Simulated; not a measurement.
# RbAs4: one candidate of a structure search, part 3 of 3

Aim: relax a trial structure of RbAs4 and see where it ends.

DFT PBE, scalar-relativistic, plane waves, PAW.

## Step 4: Final relaxation

The end of the coarse run is made exact in the group found at a tolerance of 0.06 Å and reduced to its primitive cell.

Contents of input.yaml:

```yaml
crystal:
  lattice:
    - [2.0027838177, 1.1563077763, 9.8450516376]
    - [-2.0027838177, 1.1563077763, 9.8450516376]
    - [0.0, -2.3126155526, 9.8450516376]
  atoms:
    - { symbol: Rb, position: [0.0, 0.0, 0.0] }
    - { symbol: As, position: [0.4253027445, 0.4253027445, 0.4253027445] }
    - { symbol: As, position: [0.7976141673, 0.7976141673, 0.7976141673] }
    - { symbol: As, position: [0.2023858327, 0.2023858327, 0.2023858327] }
    - { symbol: As, position: [0.5746972555, 0.5746972555, 0.5746972555] }
basis:
  ecutwfc: 420
kpoints:
  mp_grid: { grid: [12, 12, 12] }
hamiltonian:
  xc: pbe
scf:
  occupations: { method: gaussian, width: 0.1 }
output:
  forces: true
  stress: true
  eigenvalues: true
  write_density: true
  write_potential: true
  elf: true
  volumetric_format: npy
relax:
  adjacent_minimum: "off"
  f_tol: 0.01
  max_steps: 80
  cell: { stress_tol: 0.05 }
```

On the command line:

```console
> dft run input.yaml --threads 1 --pin off --max-ram 2560MiB --backend cpu --events-out ev --progress --plain --runs-dir out
```

Output:

```text
Warning: RAYON_NUM_THREADS=1 ignored (pool sized by the plan → 1); use --threads N
basis.fft_grid_basis auto: the FFT boxes are laid along the combinations [[1, -1, 0], [0, 1, 0], [0, -1, 1]] of the cell's own vectors, 4.006, 10.113 and 4.006 Å long. The dense box has 27×72×27 points. Along the cell's own vectors, as sized, it would have 72×72×72, 7.11 times as many. Of the 12 symmetry operations that the crystal satisfies within crystal.symmetry.tolerance (time reversal apart; of a slab, those that keep its plane) the dense box along the cell's own vectors carries 12, and the one as laid loses 8 of those. basis.fft_grid_basis: typed keeps the cell's own vectors: state it where this run's energies or levels are differenced outside the engine with another run's, or held beside a run that keeps those vectors. Those combinations have planes normal to reciprocal vector 3, as the cell's own vectors have. Each planar average written beside output.write_density, output.write_potential has a row for each plane of the box: 27. The volumetric files lie along those combinations, not along the cell's own vectors: a cube or XSF file states them, and fields.json those of NumPy files.
Engine: dft, aarch64-unknown-linux-gnu
Pseudopotentials: kind: paw
Pseudopotential: Rb, paw, valence charge 9, recommended cutoff 420 eV (normal), Rb.paw
Pseudopotential: As, paw, valence charge 15, recommended cutoff 420 eV (normal), As.paw
Functional definition: PBE
  parameter kappa = 0.804
  parameter beta = 0.06672455060314922
  exchange = pbe_x(kappa = kappa, mu = beta*pi^2/3)
  correlation = pbe_c(beta = beta)
Crystal: 5 atoms, lattice volume = 136.797 Å³
Basis set: ecut = 420 eV, 2715 PW (Γ), FFT grids on a1−a2, a2, −a2+a3, exchange–correlation on 54×144×54 points (8 copies of the dense FFT grid, shifted against one another)
Bands: 42, of which v1, the nominal top of the filled ones, is band 35 counted from 1 (34 counted from 0)
Symmetry: 12 space group operations
Space group: R-3m (ITA 166), of the structure as read, at distance tolerance 5.2e-5 Å
k-points: 189 of 1728
Non-local potential: Rb, projectors of the file, l = 0: 3, l = 1: 2, l = 2: 2
Non-local potential: As, projectors of the file, l = 0: 2, l = 1: 2, l = 2: 3, l = 3: 1
PAW form: soft (Blöchl's): semilocal exchange-correlation on the pseudo side does not see the compensation charge
PAW one-centre angular grid: Rb, 110 points (default); XC on 64 Gauss nodes
PAW one-centre angular grid: As, 590 points (default); XC on 64 Gauss nodes
Initial density: superposition of atomic densities (neutral atoms: chi_scale 0, normalization atom), corrected by the library's trained network
Initial wavefunctions: pseudopotential atomic-orbital guess
Functional: x = pbe(κ = 0.804, μ = 0.2195149727645171), c = pbe(β = 0.06672455060314922)
SCF iter   1: F=—  HF=-22692.361690 eV  |F-HF|=—  |Δ(HF+E_count)|=         —  Δρ=2.66e-3  dr2=1.31e-2  ethr=1.77e-3  ⟨swp⟩=6.8  Hψ=31368  notcnv=0
preconditioner: auto → LDOS  [metal: Δε(μ)=0.001 eV  Ē_g=9.927 eV  σ=0.100 eV  W_gap=0.00  n_scr=36 (ndim 8)  ℏωp=16.5 eV  f_vac=0.057  D(μ)=2.62/eV (n_scr^D=16)  β→1.0]
SCF iter   2: F=—  HF=-22692.359562 eV  |F-HF|=—  |Δ(HF+E_count)|=   2.13e-3  Δρ=1.04e-3  dr2=1.92e-3  ethr=1.90e-5  ⟨swp⟩=2.0  Hψ=14202  notcnv=0  defer=118
SCF iter   3: F=—  HF=-22692.359082 eV  |F-HF|=—  |Δ(HF+E_count)|=   4.80e-4  Δρ=3.11e-4  dr2=3.78e-4  ethr=2.78e-6  ⟨swp⟩=2.0  Hψ=13397  notcnv=0  defer=118
SCF iter   4: F=—  HF=-22692.359056 eV  |F-HF|=—  |Δ(HF+E_count)|=   2.57e-5  Δρ=1.02e-4  dr2=4.25e-5  ethr=5.48e-7  ⟨swp⟩=3.0  Hψ=12982  notcnv=0  defer=118
SCF iter   5: F=—  HF=-22692.359071 eV  |F-HF|=—  |Δ(HF+E_count)|=   1.44e-5  Δρ=3.55e-5  dr2=2.90e-6  ethr=6.16e-8  ⟨swp⟩=2.6  Hψ=11235  notcnv=0  defer=118
SCF iter   6: F=—  HF=-22692.359071 eV  |F-HF|=—  |Δ(HF+E_count)|=   6.25e-7  Δρ=9.62e-6  dr2=2.25e-7  ethr=4.20e-9  ⟨swp⟩=2.2  Hψ=9867  notcnv=0  defer=118
SCF iter   7: F=-22692.359071 eV  HF=-22692.359071 eV  |F-HF|=6.02e-9  |Δ(HF+E_count)|=   1.30e-7  Δρ=3.18e-6  dr2=3.22e-8  ethr=1.45e-10  ⟨swp⟩=13.2  Hψ=52683  notcnv=0
SCF 1 converged in 7 iterations: F = -22692.359071 eV  dr2 = 3.22e-8
relax step   1: F+E_penalty+E_count = -22692.35907146 eV  Δ(F+E_penalty+E_count) = +0.000e0 eV  max|allowed force component| = 8.185e-2 eV/Å  Δτ_max = 0.0000 Å  P = +0.426 GPa  Ω = 136.797 Å³  (7 SCF iters, dr2 threshold 1.00e-7 eV, accepted)
Crystal: 5 atoms, lattice volume = 139.653 Å³
Basis set: ecut = 420 eV, 2733 PW (Γ), FFT grids on a1−a2, a2, −a2+a3, exchange–correlation on 54×144×54 points (8 copies of the dense FFT grid, shifted against one another)
Initial density: handed on by an earlier stage of this run
Initial wavefunctions: those handed on with the density
iter 1 solved again at ethr=4.87e-5 eV; its pass at ethr=3.10e-3 eV (dr2=3.36e-2 eV) is discarded
SCF iter   1: F=—  HF=-22692.367376 eV  |F-HF|=—  |Δ(HF+E_count)|=         —  Δρ=2.83e-3  dr2=3.39e-2  ethr=4.87e-5  ⟨swp⟩=1.0  Hψ=36494  notcnv=0
preconditioner: auto → LDOS  [metal: Δε(μ)=0.007 eV  Ē_g=9.859 eV  σ=0.100 eV  W_gap=0.04  n_scr=36 (ndim 8)  ℏωp=16.3 eV  f_vac=0.056  D(μ)=2.52/eV (n_scr^D=10)  β→1.0]
SCF iter   2: F=—  HF=-22692.369016 eV  |F-HF|=—  |Δ(HF+E_count)|=   1.64e-3  Δρ=2.56e-3  dr2=4.18e-2  ethr=4.87e-5  ⟨swp⟩=2.8  Hψ=15032  notcnv=0
SCF iter   3: F=—  HF=-22692.362387 eV  |F-HF|=—  |Δ(HF+E_count)|=   6.63e-3  Δρ=3.65e-4  dr2=1.60e-4  ethr=4.87e-5  ⟨swp⟩=2.0  Hψ=10318  notcnv=0
SCF iter   4: F=—  HF=-22692.362452 eV  |F-HF|=—  |Δ(HF+E_count)|=   6.47e-5  Δρ=6.89e-5  dr2=1.20e-5  ethr=2.32e-7  ⟨swp⟩=2.2  Hψ=13847  notcnv=0
SCF iter   5: F=—  HF=-22692.362448 eV  |F-HF|=—  |Δ(HF+E_count)|=   4.01e-6  Δρ=2.08e-5  dr2=6.60e-7  ethr=1.73e-8  ⟨swp⟩=2.0  Hψ=14495  notcnv=0
SCF iter   6: F=-22692.362448 eV  HF=-22692.362448 eV  |F-HF|=1.66e-8  |Δ(HF+E_count)|=   1.54e-7  Δρ=6.74e-6  dr2=7.91e-8  ethr=7.25e-10  ⟨swp⟩=11.0  Hψ=67155  notcnv=0
SCF 2 converged in 6 iterations: F = -22692.362448 eV  dr2 = 7.91e-8
relax step   2: F+E_penalty+E_count = -22692.36244801 eV  Δ(F+E_penalty+E_count) = -3.377e-3 eV  max|allowed force component| = 1.540e-1 eV/Å  Δτ_max = 0.0584 Å  P = -0.214 GPa  Ω = 139.653 Å³  energy of the carried Pulay correction = -2.443e-4 eV  (6 SCF iters, dr2 threshold 5.00e-7 eV, accepted)
Crystal: 5 atoms, lattice volume = 138.177 Å³
iter 1 solved again at ethr=1.70e-5 eV; its pass at ethr=3.10e-3 eV (dr2=1.17e-2 eV) is discarded
SCF iter   1: F=—  HF=-22692.369845 eV  |F-HF|=—  |Δ(HF+E_count)|=         —  Δρ=1.76e-3  dr2=1.17e-2  ethr=1.70e-5  ⟨swp⟩=2.0  Hψ=30081  notcnv=0
preconditioner: auto → LDOS  [metal: Δε(μ)=0.005 eV  Ē_g=9.894 eV  σ=0.100 eV  W_gap=0.03  n_scr=36 (ndim 8)  ℏωp=16.4 eV  f_vac=0.056  D(μ)=2.56/eV (n_scr^D=10)  β→1.0]
SCF iter   2: F=—  HF=-22692.370394 eV  |F-HF|=—  |Δ(HF+E_count)|=   5.49e-4  Δρ=1.50e-3  dr2=1.39e-2  ethr=1.69e-5  ⟨swp⟩=2.0  Hψ=14996  notcnv=0
SCF iter   3: F=—  HF=-22692.368125 eV  |F-HF|=—  |Δ(HF+E_count)|=   2.27e-3  Δρ=2.08e-4  dr2=4.49e-5  ethr=1.69e-5  ⟨swp⟩=2.0  Hψ=9154  notcnv=0
SCF iter   4: F=—  HF=-22692.368153 eV  |F-HF|=—  |Δ(HF+E_count)|=   2.82e-5  Δρ=3.61e-5  dr2=3.45e-6  ethr=6.51e-8  ⟨swp⟩=2.1  Hψ=13961  notcnv=0
SCF iter   5: F=-22692.368152 eV  HF=-22692.368152 eV  |F-HF|=8.61e-8  |Δ(HF+E_count)|=   9.74e-7  Δρ=1.13e-5  dr2=1.43e-7  ethr=7.25e-10  ⟨swp⟩=12.2  Hψ=73651  notcnv=0
SCF 3 converged in 5 iterations: F = -22692.368152 eV  dr2 = 1.43e-7
relax step   3: F+E_penalty+E_count = -22692.36815226 eV  Δ(F+E_penalty+E_count) = -5.704e-3 eV  max|allowed force component| = 4.803e-2 eV/Å  Δτ_max = 0.0352 Å  P = +0.026 GPa  Ω = 138.177 Å³  energy of the carried Pulay correction = -1.186e-4 eV  (5 SCF iters, dr2 threshold 5.00e-7 eV, accepted)
[... 9 lines left out ...]
relax step   4: F+E_penalty+E_count = -22692.36857103 eV  Δ(F+E_penalty+E_count) = -4.188e-4 eV  max|allowed force component| = 1.935e-2 eV/Å  Δτ_max = 0.0069 Å  P = -0.175 GPa  Ω = 138.404 Å³  energy of the carried Pulay correction = -1.381e-4 eV  (5 SCF iters, dr2 threshold 1.44e-7 eV, accepted)
[... 9 lines left out ...]
relax step   5: F+E_penalty+E_count = -22692.36896914 eV  Δ(F+E_penalty+E_count) = -3.981e-4 eV  max|allowed force component| = 6.744e-3 eV/Å  Δτ_max = 0.0032 Å  P = -0.047 GPa  Ω = 137.935 Å³  energy of the carried Pulay correction = -9.797e-5 eV  (5 SCF iters, dr2 threshold 1.11e-7 eV, accepted)
[... 10 lines left out ...]
relax step   6: F+E_penalty+E_count = -22692.36904635 eV  Δ(F+E_penalty+E_count) = -7.722e-5 eV  max|allowed force component| = 5.758e-4 eV/Å  Δτ_max = 0.0023 Å  P = +0.001 GPa  Ω = 137.718 Å³  energy of the carried Pulay correction = -7.931e-5 eV  (6 SCF iters, dr2 threshold 1.40e-8 eV, accepted)
Basis set: ecut = 420 eV, 2715 PW (Γ), FFT grids on a1−a2, a2, −a2+a3, exchange–correlation on 60×144×60 points (8 copies of the dense FFT grid, shifted against one another)
Initial wavefunctions: pseudopotential atomic-orbital guess (no wavefunctions were taken with the density)
iter 1 solved again at ethr=3.24e-7 eV; its pass at ethr=3.10e-3 eV (dr2=2.23e-4 eV) is discarded
SCF iter   1: F=—  HF=-22692.369125 eV  |F-HF|=—  |Δ(HF+E_count)|=         —  Δρ=1.29e-5  dr2=1.20e-8  ethr=3.24e-7  ⟨swp⟩=3.0  Hψ=51616  notcnv=0
eigensolver tolerance schedule: the retry pair's looser diagonalisation over-reported the residual by 18593.48 of it (diagonalisation noise at an unbounded share of the residual, at the tolerance the schedule requests for it); recorded, not acted on — ethr = c·dr2/N_el stays at c = 1.0e-1
preconditioner: auto → LDOS  [metal: Δε(μ)=0.001 eV  Ē_g=9.893 eV  σ=0.100 eV  W_gap=0.01  n_scr=36 (ndim 8)  ℏωp=16.4 eV  f_vac=0.057  D(μ)=2.69/eV (n_scr^D=16)  β→1.0]
SCF iter   2: F=—  HF=-22692.369127 eV  |F-HF|=—  |Δ(HF+E_count)|=   2.38e-6  Δρ=1.70e-6  dr2=3.16e-9  ethr=1.74e-11  ⟨swp⟩=3.5  Hψ=19573  notcnv=0
SCF iter   3: F=—  HF=-22692.369127 eV  |F-HF|=—  |Δ(HF+E_count)|=   2.14e-8  Δρ=8.12e-7  dr2=2.03e-10  ethr=4.58e-12  ⟨swp⟩=2.0  Hψ=14516  notcnv=0
SCF iter   4: F=-22692.369127 eV  HF=-22692.369127 eV  |F-HF|=2.69e-10  |Δ(HF+E_count)|=   1.04e-8  Δρ=1.41e-7  dr2=8.87e-12  ethr=1.00e-12  ⟨swp⟩=8.3  Hψ=44206  notcnv=0
SCF 7 converged in 4 iterations: F = -22692.369127 eV  dr2 = 8.87e-12
relax step   7: F+E_penalty+E_count = -22692.36912748 eV  Δ(F+E_penalty+E_count) = -8.113e-5 eV  max|allowed force component| = 5.677e-4 eV/Å  Δτ_max = 0.0000 Å  P = +0.001 GPa  Ω = 137.718 Å³  stress off target by 3.21e-3 GPa  SCF on the basis re-selected at this cell (its energy is not comparable with the rows above)  (4 SCF iters)
basis re-selected at this cell: Δ(F+E_penalty+E_count) = -8.113e-5 eV, ΔP = +0.000 GPa vs the last step (what re-selecting the basis moved, of the pressure what is left beyond the Pulay correction that the steps carried, after the strain that the cell walked since its last selection, with what the two solves' SCF thresholds leave and, on support functions, any second-order correction that the steps lacked; it is no measure of the basis error at this ecutwfc). The dense FFT grid was sized anew with the basis: this SCF ran on 30×72×30 points, the steps before it on 27×72×27, so part of this shift can come from that change (see relax.cell in the input reference). This SCF's stress stands 3.21e-3 GPa from its target on what of the cell is left free (relax.cell.stress_tol is 5.00e-2 GPa) and its largest allowed force component is 5.68e-4 eV/Å (relax.f_tol is 1.00e-2 eV/Å): within both
SCF converged after 4 iterations
Free energy (F): -22692.369127 eV
Harris-Foulkes:  -22692.369127 eV  (|F-HF|=2.69e-10)
Internal energy: -22692.355689 eV  (E = F + TS)
E sigma→0 (E₀):  -22692.362408 eV
Entropy (-TS):   -0.013438 eV (-2.688 meV/atom)
Fermi energy:    8.440273 eV
--- Per-component energies (eV) ---
  E_band       = -1126.928127
  E_kinetic    = 600.561885
  E_local      = -9919.744209  (includes V_loc(G=0)·N_el)
  E_nonlocal   = -2509.858852
  E_hartree    = 5129.663752
  E_xc         = -446.601333
  E_vxc        = -452.503554  (∫ρ·V_xc dr)
  E_paw        = -9956.100173  (= ΣΔE_a)
  E_vpaw       = 895.289008  (= ΣTr[D̂ρ^β])
  E_aug_tail   = 0.000035  (compensation charges beyond the density's cutoff)
  E_ewald      = -5590.276794
  E_smearing   = -0.013438  (= −TS)
  E_closure    = 0.000000  (closes the sum)
  Σ components = -22692.369127   (vs F -22692.369127, Δ=0.00e0)
--- Forces (eV/Å), atoms counted from 1 ---
  atom   1  Rb    -0.00000000    -0.00000000     0.00000000
  atom   2  As     0.00000000     0.00000000     0.00056770
  atom   3  As    -0.00000000    -0.00000000     0.00042141
  atom   4  As     0.00000000     0.00000000    -0.00042141
  atom   5  As    -0.00000000    -0.00000000    -0.00056770
  max |Σ_I F_I| component: 2.17e-19 eV/Å
--- Stress (GPa, compression-positive) ---
        0.003213       0.000000       0.000000
        0.000000       0.003213       0.000000
        0.000000       0.000000      -0.002199
  P = ⅓ Tr σ = 0.0014 GPa (0.014 kbar)
--- Band table (eV; the first three rows and the last of 189) ---
  k-point 0: bands = ["-28.0119", "-28.0119", "-28.0099", "-28.0099", "-27.9688", "-27.9688", "-27.9617", "-27.9617", "-27.9476", "-27.9428", "-27.6417", "-27.6417", "-27.6415", "-27.6415", "-27.5635", "-27.5635", "-27.5635", "-27.5635", "-27.5380", "-27.5378", "-19.9657", "-5.7178", "-5.0785", "-3.8860", "-3.8645", "-3.8645", "-0.4088", "1.4093", "5.8975", "5.8975", "6.0426", "6.0426", "6.3701", "6.6699", "7.4077", "8.9263", "8.9263", "9.5162", "10.3231", "10.3231", "10.3363", "13.1517"]
  k-point 1: bands = ["-28.0119", "-28.0117", "-28.0098", "-28.0097", "-27.9688", "-27.9686", "-27.9617", "-27.9616", "-27.9475", "-27.9429", "-27.6419", "-27.6417", "-27.6416", "-27.6414", "-27.5637", "-27.5637", "-27.5636", "-27.5636", "-27.5379", "-27.5377", "-19.9624", "-5.6487", "-5.0167", "-3.9062", "-3.8759", "-3.8732", "-0.4201", "1.2240", "5.0758", "5.6583", "5.6843", "6.0292", "6.6134", "7.3424", "7.7064", "8.4783", "9.1292", "9.9831", "10.2126", "10.4457", "10.4537", "12.8196"]
  k-point 2: bands = ["-28.0120", "-28.0113", "-28.0094", "-28.0093", "-27.9687", "-27.9681", "-27.9614", "-27.9611", "-27.9473", "-27.9432", "-27.6425", "-27.6423", "-27.6414", "-27.6412", "-27.5643", "-27.5642", "-27.5639", "-27.5638", "-27.5376", "-27.5374", "-19.9536", "-5.4445", "-4.8365", "-4.0152", "-3.8970", "-3.8462", "-0.4934", "0.7093", "4.1286", "5.2493", "5.3697", "5.8449", "6.7600", "7.0821", "8.1831", "9.0849", "9.5842", "9.5984", "10.4301", "10.7708", "11.1020", "12.2870"]
  k-point 188: bands = ["-28.0119", "-28.0119", "-28.0099", "-28.0099", "-27.9688", "-27.9688", "-27.9617", "-27.9617", "-27.9476", "-27.9428", "-27.6417", "-27.6417", "-27.6415", "-27.6415", "-27.5635", "-27.5635", "-27.5635", "-27.5635", "-27.5380", "-27.5378", "-19.9657", "-5.7780", "-4.8986", "-4.0579", "-3.8645", "-3.8645", "-0.2093", "1.2201", "5.9091", "5.9091", "6.0261", "6.0261", "6.4451", "6.5753", "7.5797", "9.0092", "9.0092", "9.4119", "10.1789", "10.1789", "10.3206", "13.0392"]
--- Relaxed structure (6 steps of the walk, 6 accepted, 1 SCFs on fresh bases) ---
  F+E_penalty+E_count = -22692.36912748 eV   max|allowed force component| = 5.677e-4 eV/Å   (the final SCF, on the basis selected at the relaxed cell)
  cell:  # Å, volume = 137.7178 Å³
    - [2.023555377683633, 1.1683002420257613, 9.708883981636676]
    - [-2.023555377683633, 1.1683002420257613, 9.708883981636676]
    - [4.501469276677972e-33, -2.3366004840515227, 9.708883981636676]
  atoms:
    - { symbol: Rb, position: [-4.698735404905613e-20, -4.6987354049055887e-20, -4.698735404905552e-20] }
    - { symbol: As, position: [0.4250204685567133, 0.4250204685567133, 0.4250204685567133] }
    - { symbol: As, position: [0.7969414362615053, 0.7969414362615053, 0.7969414362615053] }
    - { symbol: As, position: [0.2030585637384945, 0.2030585637384945, 0.2030585637384945] }
    - { symbol: As, position: [0.5749795314432864, 0.5749795314432864, 0.5749795314432864] }
```

Run time: 7.2 min. Hardware: 1 thread of Arm Neoverse V2, shared host; peak memory 0.93 GiB.

The steps of the relaxation:

```csv
step,energy from step 1 (eV/cell),largest force component (eV/Å),pressure (GPa),volume (Å³)
1,0.0000,0.0819,0.43,136.80
2,-0.0034,0.1540,-0.21,139.65
3,-0.0091,0.0480,0.03,138.18
4,-0.0095,0.0193,-0.17,138.40
5,-0.0099,0.0067,-0.05,137.94
6,-0.0100,0.0006,0.00,137.72
7,-0.0101,0.0006,0.00,137.72
```

Step 1 is the start. Step 7 repeats the geometry before it on a plane-wave basis chosen anew for that cell, so its energy need not be comparable with the rows above.

Lengths and angles in the start's conventional setting:

|  | before | after | change |
| --- | --- | --- | --- |
| a (Å) | 4.006 | 4.047 | +1.0 % |
| b (Å) | 4.006 | 4.047 | +1.0 % |
| c (Å) | 29.535 | 29.127 | -1.4 % |
| volume (Å³/atom) | 27.36 | 27.54 | +0.7 % |
| shortest distance (Å) | 2.583 | 2.593 | +0.4 % |
| space group (0.01 Å) | R-3m | R-3m | same |

The run keeps the 12 symmetry operations of the start, so it could not have lowered the symmetry.

Axes a, b and c in the maps are those of this run's conventional cell (a, b, c = 4.047, 4.047, 29.127 Å).

Density in a lattice plane of the grid's cell (edges 4.05 and 29.13 Å, at 0.000 of the third edge), which holds Rb and As.

Ten even steps from ' ' (0.01 e/Å³) to '@' (31.79 e/Å³):
```
            
            
            
@@          
            
            
            
            
            
            
            
            
            
            
            
@@          
            
            
            
            
```
Columns run along the first of these edges and rows up along the second, over one cell in 6 and 20 even steps from the bottom left corner. Atoms in the plane (fractional): Rb at (0.00, 0.00), As at (0.00, 0.43), As at (0.00, 0.80), As at (0.00, 0.20), As at (0.00, 0.57).

ELF in the same plane.

Ten even steps from '0' (0.01) to '9' (0.85):
```
101510
015751
522522
464146
445654
000000
202620
884048
675557
001310
675557
884048
202620
000000
445654
464146
522522
015751
101510
094049
```
Columns run along the first of these edges and rows up along the second, over one cell in 6 and 20 even steps from the bottom left corner. Atoms in the plane (fractional): Rb at (0.00, 0.00), As at (0.00, 0.43), As at (0.00, 0.80), As at (0.00, 0.20), As at (0.00, 0.57).

Both are smooth fields of the valence electrons: close to the nuclei they are not physical.

Outside the cores ELF peaks at 0.88 beside As, off the lines to its neighbours, 1.3 Å from As; 0.68 on the As–As line, 1.2 Å from As; 0.63 in the shell around As, 0.9 Å from As.

## Step 5: Outcome

What follows sums up all 3 parts. Changes of volume or cell count from the first structure of part 1.

| quantity | value |
| --- | --- |
| symmetry at the end (tolerance 0.05 Å) | space group R-3m (No. 166) |
| conventional cell | a = 4.047 Å, b = 4.047 Å, c = 29.127 Å, α = 90.00°, β = 90.00°, γ = 120.00° |
| volume | 27.54 Å³/atom |
| energy over the elements | -0.09 eV/atom |
| gap on the mesh | none (metal) |

In words: The symmetry goes from space group C2/m (No. 12) to space group R-3m (No. 166), and the volume per atom grows by 8.1 % from the first guess. A negative formation energy is needed for stability but isn't enough; other structures and compounds were not set against it here. No finished test with a distortion of lower symmetry is shown, so the end may be a saddle point.
